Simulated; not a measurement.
# TePb2S (R-3m): equation of state

Aim: energy against volume of TePb2S in PBE, for its equilibrium volume and stiffness.

All numbers are computed with an electronic-structure code; they aren't measurements. Logs are shortened: lines on timing, memory, paths and dates and some standing lists are left out, and cuts for length are marked.

## (1) The crystal as given

Symmetry: R-3m, No. 166, trigonal system. The conventional cell has a = 4.444 Å, b = 4.444 Å, c = 21.780 Å, α = 90.00°, β = 90.00°, γ = 120.00°. Around Pb (site symmetry 3m) lie 3 S at 3.04 Å and 3 Te at 3.25 Å. Te (site symmetry -3m) has 6 Pb at 3.25 Å as nearest neighbours. Around S (site symmetry -3m) lie 6 Pb at 3.04 Å.

The cell comes from a database or a generator and needn't be the stable form of this composition.

## (2) Single point, PBE, 29.18 Å³/atom (volume scaled by 0.94)

Contents of input.yaml:

```yaml
crystal:
  lattice:
    - [2.1766168958, 1.2566703507, 7.1116889683]
    - [-2.1766168958, 1.2566703507, 7.1116889683]
    - [0.0, -2.5133407014, 7.1116889683]
  atoms:
    - { symbol: Pb, position: [0.258288, 0.258288, 0.258288] }
    - { symbol: Pb, position: [0.741712, 0.741712, 0.741712] }
    - { symbol: Te, position: [0.5, 0.5, 0.5] }
    - { symbol: S, position: [0.0, 0.0, 0.0] }
hamiltonian:
  xc: pbe
  pseudopotentials: { kind: paw }
kpoints:
  mp_grid: { grid: [7, 7, 7] }
scf:
  occupations: { method: fermi_dirac, width: 0.05 }
output:
  forces: true
  stress: true
  eigenvalues: true
  write_density: true
  write_potential: true
  elf: true
  volumetric_format: npy
```

Potentials or basis: built-in PAW.

Launch:

```sh
$ dft run input.yaml --threads 2 --pin off --max-ram 5120MiB --backend cpu --events-out ev --progress --plain --runs-dir out
```

Log:

```text
Warning: RAYON_NUM_THREADS=2 ignored (pool sized by the plan → 2); use --threads N
basis.fft_grid_basis auto: the FFT boxes are laid along the combinations [[1, -1, 0], [0, 1, 0], [0, -1, 1]] of the cell's own vectors, 4.353, 7.543 and 4.353 Å long. The dense box has 30×54×30 points. Along the cell's own vectors, as sized, it would have 54×54×54, 3.24 times as many. Of the 12 symmetry operations that the crystal satisfies within crystal.symmetry.tolerance (time reversal apart; of a slab, those that keep its plane) the dense box along the cell's own vectors carries 12, and the one as laid loses 8 of those. basis.fft_grid_basis: typed keeps the cell's own vectors: state it where this run's energies or levels are differenced outside the engine with another run's, or held beside a run that keeps those vectors. Those combinations have planes normal to reciprocal vector 3, as the cell's own vectors have. Each planar average written beside output.write_density, output.write_potential has a row for each plane of the box: 30. The volumetric files lie along those combinations, not along the cell's own vectors: a cube or XSF file states them, and fields.json those of NumPy files.
Engine: dft, x86_64-unknown-linux-gnu
Pseudopotentials: kind: paw
Pseudopotential: Pb, paw, valence charge 14, recommended cutoff 420 eV (normal), Pb.paw
Pseudopotential: Te, paw, valence charge 16, recommended cutoff 420 eV (normal), Te.paw
Pseudopotential: S, paw, valence charge 6, recommended cutoff 420 eV (normal), S.paw
Functional definition: PBE
  parameter kappa = 0.804
  parameter beta = 0.06672455060314922
  exchange = pbe_x(kappa = kappa, mu = beta*pi^2/3)
  correlation = pbe_c(beta = beta)
Crystal: 4 atoms, lattice volume = 116.715 Å³
Basis set: ecut = 420 eV, 2297 PW (Γ), FFT grids on a1−a2, a2, −a2+a3, exchange–correlation on 60×108×60 points (8 copies of the dense FFT grid, shifted against one another)
Bands: 30, of which v1, the nominal top of the filled ones, is band 25 counted from 1 (24 counted from 0)
Symmetry: 12 space group operations
Space group: R-3m (ITA 166), of the structure as read, at distance tolerance 4.9e-5 Å
k-points: 44 of 343
Non-local potential: Pb, projectors of the file, l = 0: 2, l = 1: 2, l = 2: 2, l = 3: 2
Non-local potential: Te, projectors of the file, l = 0: 2, l = 1: 2, l = 2: 2, l = 3: 2
Non-local potential: S, projectors of the file, l = 0: 2, l = 1: 2, l = 2: 2
PAW form: soft (Blöchl's): semilocal exchange-correlation on the pseudo side does not see the compensation charge
PAW one-centre angular grid: Pb, 590 points (default); XC on 64 Gauss nodes
PAW one-centre angular grid: Te, 590 points (default); XC on 64 Gauss nodes
PAW one-centre angular grid: S, 110 points (default); XC on 64 Gauss nodes
Initial density: superposition of atomic densities (neutral atoms: chi_scale 0, normalization atom), corrected by the library's trained network
Initial wavefunctions: pseudopotential atomic-orbital guess
Functional: x = pbe(κ = 0.804, μ = 0.2195149727645171), c = pbe(β = 0.06672455060314922)
SCF iter   1: F=—  HF=-31696.604682 eV  |F-HF|=—  |Δ(HF+E_count)|=         —  Δρ=1.16e-3  dr2=4.83e-3  ethr=1.77e-3  ⟨swp⟩=8.0  Hψ=6257  notcnv=0
preconditioner: auto → Resta (q_TF=auto, 2.369 Å⁻¹)  ε∞=3.4  [insulator: Δε(μ)=0.593 eV  Ē_g=14.047 eV  σ=0.050 eV  W_gap=0.99  n_scr=28 (ndim 8)  ℏωp=21.7 eV  f_vac=0.003  D(μ)=0.00/eV (n_scr^D=0)  ε∞_Penn≈3.4]
SCF iter   2: F=—  HF=-31696.601156 eV  |F-HF|=—  |Δ(HF+E_count)|=   3.53e-3  Δρ=4.68e-4  dr2=1.75e-4  ethr=9.67e-6  ⟨swp⟩=2.0  Hψ=2595  notcnv=0  defer=2
SCF iter   3: F=—  HF=-31696.601231 eV  |F-HF|=—  |Δ(HF+E_count)|=   7.50e-5  Δρ=2.39e-4  dr2=4.68e-5  ethr=3.51e-7  ⟨swp⟩=3.0  Hψ=2430  notcnv=0  defer=2
SCF iter   4: F=—  HF=-31696.601267 eV  |F-HF|=—  |Δ(HF+E_count)|=   3.58e-5  Δρ=8.19e-5  dr2=6.08e-6  ethr=9.36e-8  ⟨swp⟩=2.0  Hψ=1723  notcnv=0  defer=2
SCF iter   5: F=—  HF=-31696.601274 eV  |F-HF|=—  |Δ(HF+E_count)|=   7.37e-6  Δρ=1.91e-5  dr2=5.28e-7  ethr=1.22e-8  ⟨swp⟩=2.0  Hψ=1750  notcnv=0  defer=2
SCF iter   6: F=-31696.601275 eV  HF=-31696.601275 eV  |F-HF|=2.41e-8  |Δ(HF+E_count)|=   6.11e-7  Δρ=3.96e-6  dr2=2.96e-8  ethr=2.00e-10  ⟨swp⟩=12.6  Hψ=10833  notcnv=0
SCF 1 converged in 6 iterations: F = -31696.601275 eV  dr2 = 2.96e-8
SCF converged after 6 iterations
Free energy (F): -31696.601275 eV
Harris-Foulkes:  -31696.601275 eV  (|F-HF|=2.41e-8)
Internal energy: -31696.601258 eV  (E = F + TS)
E sigma→0 (E₀):  -31696.601267 eV
Entropy (-TS):   -0.000017 eV (-0.004 meV/atom)
Fermi energy:    9.264090 eV
--- Per-component energies (eV) ---
  E_band       = -356.876534
  E_kinetic    = 862.956612
  E_local      = -3625.695409  (includes V_loc(G=0)·N_el)
  E_nonlocal   = 418.566474
  E_hartree    = 1746.811692
  E_xc         = -664.525155
  E_vxc        = -458.216460  (∫ρ·V_xc dr)
  E_paw        = -26070.183892  (= ΣΔE_a)
  E_vpaw       = -1048.107413  (= ΣTr[D̂ρ^β])
  E_aug_tail   = -0.000071  (compensation charges beyond the density's cutoff)
  E_ewald      = -4364.531510
  E_smearing   = -0.000017  (= −TS)
  E_closure    = 0.000000  (closes the sum)
  Σ components = -31696.601275   (vs F -31696.601275, Δ=0.00e0)
--- Forces (eV/Å), atoms counted from 1 ---
  atom   1  Pb     0.00000000    -0.00000000     0.07584688
  atom   2  Pb     0.00000000     0.00000000    -0.07584688
  atom   3  Te     0.00000000     0.00000000     0.00000000
  atom   4  S      0.00000000     0.00000000     0.00000000
  max |Σ_I F_I| component: 2.78e-17 eV/Å
--- Stress (GPa, compression-positive) ---
        3.139518       0.000000       0.000000
        0.000000       3.139518       0.000000
        0.000000       0.000000       3.143781
  P = ⅓ Tr σ = 3.1409 GPa (31.409 kbar)
--- Band table (eV; the first three rows and the last of 44) ---
  k-point 0: bands = ["-27.3154", "-27.3136", "-27.3136", "-27.2907", "-27.2907", "-7.8782", "-7.8782", "-7.8595", "-7.8595", "-7.8550", "-7.8532", "-7.8493", "-7.8493", "-7.8181", "-7.8181", "-4.2027", "-2.4012", "0.1979", "3.1126", "6.7453", "6.7453", "7.1392", "8.0992", "8.0992", "8.9807", "9.5720", "10.4914", "10.4914", "13.6009", "13.6009"]
  k-point 1: bands = ["-27.3153", "-27.3137", "-27.3136", "-27.2907", "-27.2905", "-7.8903", "-7.8726", "-7.8634", "-7.8587", "-7.8550", "-7.8491", "-7.8484", "-7.8445", "-7.8235", "-7.8181", "-4.0554", "-2.2911", "0.3576", "2.6184", "6.2624", "6.5790", "7.0360", "7.7750", "7.7813", "8.0868", "10.4967", "11.0013", "11.9619", "12.2899", "13.1975"]
  k-point 2: bands = ["-27.3150", "-27.3138", "-27.3136", "-27.2907", "-27.2899", "-7.9169", "-7.8764", "-7.8667", "-7.8624", "-7.8530", "-7.8434", "-7.8391", "-7.8317", "-7.8275", "-7.8167", "-3.6621", "-2.0158", "0.6547", "1.7435", "4.8914", "6.2457", "6.7757", "7.2771", "7.2876", "8.0543", "10.5681", "11.6820", "11.8634", "12.6644", "12.9204"]
  k-point 43: bands = ["-27.3153", "-27.3137", "-27.3136", "-27.2907", "-27.2905", "-7.8847", "-7.8703", "-7.8672", "-7.8592", "-7.8533", "-7.8496", "-7.8475", "-7.8438", "-7.8249", "-7.8228", "-3.8939", "-2.7195", "1.2491", "1.9886", "6.0916", "6.4700", "6.9365", "7.9911", "8.0865", "8.4911", "10.1905", "10.9689", "11.0291", "12.7349", "12.8879"]
```

Run time: 5.2 s. Hardware: 2 threads of Intel Xeon at 2.70GHz, shared host; peak memory 0.5 GiB.

What came out:

- Free energy: -31696.6013 eV
- Pressure: 3.1 GPa
- Largest force: 0.076 eV/Å
- Band gap on the k mesh: 0.59 eV, direct

Caveat: odd divisions of the mesh miss points on the zone boundary, where band edges often lie, so the gap on the mesh can be too wide; spin-orbit coupling is left out, which as a rule narrows the gap of such compounds by several tenths of an eV.

## (3) Single point, PBE, 29.80 Å³/atom (volume scaled by 0.96)

input.yaml, as its differences from that of step 2:

```diff
@@ -2,5 +2,5 @@
   lattice:
-    - [2.1766168958, 1.2566703507, 7.1116889683]
-    - [-2.1766168958, 1.2566703507, 7.1116889683]
-    - [0.0, -2.5133407014, 7.1116889683]
+    - [2.1919456888, 1.2655204335, 7.1617729351]
+    - [-2.1919456888, 1.2655204335, 7.1617729351]
+    - [0.0, -2.531040867, 7.1617729351]
   atoms:
```

Potentials or basis: built-in PAW.

Launch:

```sh
$ dft run input.yaml --threads 2 --pin off --max-ram 5120MiB --backend cpu --events-out ev --progress --plain --runs-dir out
```

Log:

```text
Warning: RAYON_NUM_THREADS=2 ignored (pool sized by the plan → 2); use --threads N
basis.fft_grid_basis auto: the FFT boxes are laid along the combinations [[1, -1, 0], [0, 1, 0], [0, -1, 1]] of the cell's own vectors, 4.384, 7.596 and 4.384 Å long. The dense box has 30×54×30 points. Along the cell's own vectors, as sized, it would have 54×54×54, 3.24 times as many. Of the 12 symmetry operations that the crystal satisfies within crystal.symmetry.tolerance (time reversal apart; of a slab, those that keep its plane) the dense box along the cell's own vectors carries 12, and the one as laid loses 8 of those. basis.fft_grid_basis: typed keeps the cell's own vectors: state it where this run's energies or levels are differenced outside the engine with another run's, or held beside a run that keeps those vectors. Those combinations have planes normal to reciprocal vector 3, as the cell's own vectors have. Each planar average written beside output.write_density, output.write_potential has a row for each plane of the box: 30. The volumetric files lie along those combinations, not along the cell's own vectors: a cube or XSF file states them, and fields.json those of NumPy files.
Engine: dft, x86_64-unknown-linux-gnu
[... 69 lines left out ...]
  k-point 1: bands = ["-27.5707", "-27.5687", "-27.5687", "-27.5463", "-27.5461", "-8.1893", "-8.1735", "-8.1662", "-8.1619", "-8.1581", "-8.1533", "-8.1526", "-8.1484", "-8.1297", "-8.1248", "-4.2232", "-2.4975", "0.1303", "2.2732", "6.0287", "6.3460", "6.7919", "7.5005", "7.5198", "7.7804", "10.1707", "10.6936", "11.6249", "11.9340", "12.8454"]
  k-point 2: bands = ["-27.5705", "-27.5689", "-27.5687", "-27.5463", "-27.5456", "-8.2128", "-8.1770", "-8.1685", "-8.1655", "-8.1559", "-8.1481", "-8.1441", "-8.1370", "-8.1334", "-8.1236", "-3.8494", "-2.2329", "0.4114", "1.4436", "4.7028", "6.0219", "6.5345", "7.0006", "7.0410", "7.7592", "10.2497", "11.3319", "11.5273", "12.3256", "12.5701"]
  k-point 43: bands = ["-27.5707", "-27.5687", "-27.5687", "-27.5463", "-27.5461", "-8.1843", "-8.1715", "-8.1693", "-8.1621", "-8.1565", "-8.1539", "-8.1516", "-8.1485", "-8.1309", "-8.1290", "-4.0736", "-2.8961", "0.9684", "1.6818", "5.8729", "6.2405", "6.6886", "7.7215", "7.7933", "8.1687", "9.8863", "10.6405", "10.7239", "12.3964", "12.5370"]
```

v_z.tsv:

```text
# z_ang	v_es[eV]	v_tot[eV]
# format = dft-planar-average/11
# xc	pbe
# density_cutoff_ev	1680
# datasets	Pb=:simpson_from_first_knot:soft	Te=:simpson_from_first_knot:soft	S=:simpson_from_first_knot:soft
# lattice	2.191945689	1.265520433	7.161772935
# lattice	-2.191945689	1.265520433	7.161772935
# lattice	0.000000000	-2.531040867	7.161772935
# sites	4
# site	82	0.000000000	0.000000000	5.549400024
# site	82	0.000000000	0.000000000	15.935918782
# site	52	0.000000000	0.000000000	10.742659403
# site	16	0.000000000	0.000000000	0.000000000
0.000000	6.287269e0	-2.763299e0
0.253195	6.087326e0	-2.978467e0
0.506391	5.666315e0	-3.452410e0
0.759586	5.344480e0	-3.873043e0
1.012782	5.271555e0	-4.090222e0
1.265977	5.400592e0	-4.121984e0
[... 22 lines left out ...]
7.089474	5.666315e0	-3.452410e0
7.342669	6.087326e0	-2.978467e0
```

Wall time 5.6 s (2 threads of Intel Xeon at 2.70GHz, shared host); peak memory 0.49 GiB.

Results:

```
Free energy            : -31696.6407 eV
Pressure               : 2.0 GPa
Largest force          : 0.060 eV/Å
Band gap on the k mesh : 0.65 eV, direct
```

Caveat: odd divisions of the mesh miss points on the zone boundary, where band edges often lie, so the gap on the mesh can be too wide; spin-orbit coupling is left out, which as a rule narrows the gap of such compounds by several tenths of an eV.

## (4) Single point, PBE, 30.42 Å³/atom (volume scaled by 0.98)

input.yaml, as its differences from that of step 3:

```diff
@@ -2,5 +2,5 @@
   lattice:
-    - [2.1919456888, 1.2655204335, 7.1617729351]
-    - [-2.1919456888, 1.2655204335, 7.1617729351]
-    - [0.0, -2.531040867, 7.1617729351]
+    - [2.2070630334, 1.2742484364, 7.2111660334]
+    - [-2.2070630334, 1.2742484364, 7.2111660334]
+    - [0.0, -2.5484968729, 7.2111660334]
   atoms:
```

Launch:

```sh
$ dft run input.yaml --threads 2 --pin off --max-ram 5120MiB --backend cpu --events-out ev --progress --plain --runs-dir out
```

It took 5.5 s on 2 threads of Intel Xeon at 2.70GHz, shared host; peak memory 0.5 GiB.

Results (log left out):

* Free energy: -31696.6629 eV
* Pressure: 0.9 GPa
* Largest force: 0.045 eV/Å
* Band gap on the k mesh: 0.70 eV, direct

Caveat: odd divisions of the mesh miss points on the zone boundary, where band edges often lie, so the gap on the mesh can be too wide; spin-orbit coupling is left out, which as a rule narrows the gap of such compounds by several tenths of an eV.

## (5) Single point, PBE, 31.04 Å³/atom

input.yaml, as its differences from that of step 4:

```diff
@@ -2,5 +2,5 @@
   lattice:
-    - [2.2070630334, 1.2742484364, 7.2111660334]
-    - [-2.2070630334, 1.2742484364, 7.2111660334]
-    - [0.0, -2.5484968729, 7.2111660334]
+    - [2.2219760738, 1.2828584843, 7.2598916063]
+    - [-2.2219760738, 1.2828584843, 7.2598916063]
+    - [0.0, -2.5657169687, 7.2598916063]
   atoms:
@@ -21,5 +21 @@
   eigenvalues: true
-  write_density: true
-  write_potential: true
-  elf: true
-  volumetric_format: npy
```

Launch:

```sh
$ dft run input.yaml --threads 2 --pin off --max-ram 5120MiB --backend cpu --events-out ev --progress --plain --runs-dir out
```

Wall time 4.3 s (2 threads of Intel Xeon at 2.70GHz, shared host); peak memory 0.5 GiB.

Results (log left out):

- Free energy: -31696.6696 eV
- Pressure: 0.0 GPa
- Largest force: 0.032 eV/Å
- Band gap on the k mesh: 0.75 eV, direct

Caveat: odd divisions of the mesh miss points on the zone boundary, where band edges often lie, so the gap on the mesh can be too wide; spin-orbit coupling is left out, which as a rule narrows the gap of such compounds by several tenths of an eV.

## (6) Single point, PBE, 31.66 Å³/atom (volume scaled by 1.02)

input.yaml, as its differences from that of step 5:

```diff
@@ -2,5 +2,5 @@
   lattice:
-    - [2.2219760738, 1.2828584843, 7.2598916063]
-    - [-2.2219760738, 1.2828584843, 7.2598916063]
-    - [0.0, -2.5657169687, 7.2598916063]
+    - [2.236691576, 1.2913544834, 7.3079717598]
+    - [-2.236691576, 1.2913544834, 7.3079717598]
+    - [0.0, -2.582708967, 7.3079717598]
   atoms:
```

Potentials or basis: built-in PAW.

Launch:

```sh
$ dft run input.yaml --threads 2 --pin off --max-ram 5120MiB --backend cpu --events-out ev --progress --plain --runs-dir out
```

Run time: 4.7 s. Hardware: 2 threads of Intel Xeon at 2.70GHz, shared host; peak memory 0.5 GiB.

The run converged. Its results:

```
Free energy            : -31696.6624 eV
Pressure               : -0.9 GPa
Largest force          : 0.019 eV/Å
Band gap on the k mesh : 0.79 eV, direct
```

Caveat: odd divisions of the mesh miss points on the zone boundary, where band edges often lie, so the gap on the mesh can be too wide; spin-orbit coupling is left out, which as a rule narrows the gap of such compounds by several tenths of an eV.

## (7) Single point, PBE, 32.28 Å³/atom (volume scaled by 1.04)

input.yaml, as its differences from that of step 6:

```diff
@@ -2,5 +2,5 @@
   lattice:
-    - [2.236691576, 1.2913544834, 7.3079717598]
-    - [-2.236691576, 1.2913544834, 7.3079717598]
-    - [0.0, -2.582708967, 7.3079717598]
+    - [2.2512159542, 1.2997401371, 7.3554274516]
+    - [-2.2512159542, 1.2997401371, 7.3554274516]
+    - [0.0, -2.5994802744, 7.3554274516]
   atoms:
```

Launch:

```sh
$ dft run input.yaml --threads 2 --pin off --max-ram 5120MiB --backend cpu --events-out ev --progress --plain --runs-dir out
```

It took 4.6 s on 2 threads of Intel Xeon at 2.70GHz, shared host; peak memory 0.5 GiB.

The run converged. Its results:

```
Free energy            : -31696.6428 eV
Pressure               : -1.6 GPa
Largest force          : 0.008 eV/Å
Band gap on the k mesh : 0.83 eV, direct
```

Caveat: odd divisions of the mesh miss points on the zone boundary, where band edges often lie, so the gap on the mesh can be too wide; spin-orbit coupling is left out, which as a rule narrows the gap of such compounds by several tenths of an eV.

## (8) Single point, PBE, 32.90 Å³/atom (volume scaled by 1.06)

input.yaml, as its differences from that of step 7:

```diff
@@ -2,5 +2,5 @@
   lattice:
-    - [2.2512159542, 1.2997401371, 7.3554274516]
-    - [-2.2512159542, 1.2997401371, 7.3554274516]
-    - [0.0, -2.5994802744, 7.3554274516]
+    - [2.265555296, 1.3080189599, 7.4022785712]
+    - [-2.265555296, 1.3080189599, 7.4022785712]
+    - [0.0, -2.61603792, 7.4022785712]
   atoms:
```

Launch:

```sh
$ dft run input.yaml --threads 2 --pin off --max-ram 5120MiB --backend cpu --events-out ev --progress --plain --runs-dir out
```

It took 5.2 s on 2 threads of Intel Xeon at 2.70GHz, shared host; peak memory 0.51 GiB.

The run converged. Its results:

```yaml
Free_energy: -31696.6120 eV
Pressure: -2.3 GPa
Band_gap_on_the_k_mesh: 0.87 eV, direct
```

Caveat: odd divisions of the mesh miss points on the zone boundary, where band edges often lie, so the gap on the mesh can be too wide; spin-orbit coupling is left out, which as a rule narrows the gap of such compounds by several tenths of an eV.

## (9) Equation of state, PBE

Potentials or basis: built-in PAW.

No new run: the results of the series are fitted here.

Results:

```yaml
Equilibrium_volume: 31.02 Å³/atom
Bulk_modulus_at_fixed_shape_and_positions: 45 GPa
Pressure_derivative_of_the_bulk_modulus: 4.4
```

Energy against volume, from the lowest point:
```csv
volume (Å³/atom),energy (meV/atom)
29.179,17.07
29.800,7.21
30.420,1.67
31.041,0.00
31.662,1.79
32.283,6.70
32.904,14.40
```

Caveat: the cell was scaled at fixed shape and fractional positions, which overstates the stiffness of a crystal with free parameters, most of all of layers and chains. The run has no spin-orbit coupling, so splittings on Pb, Te are missing.
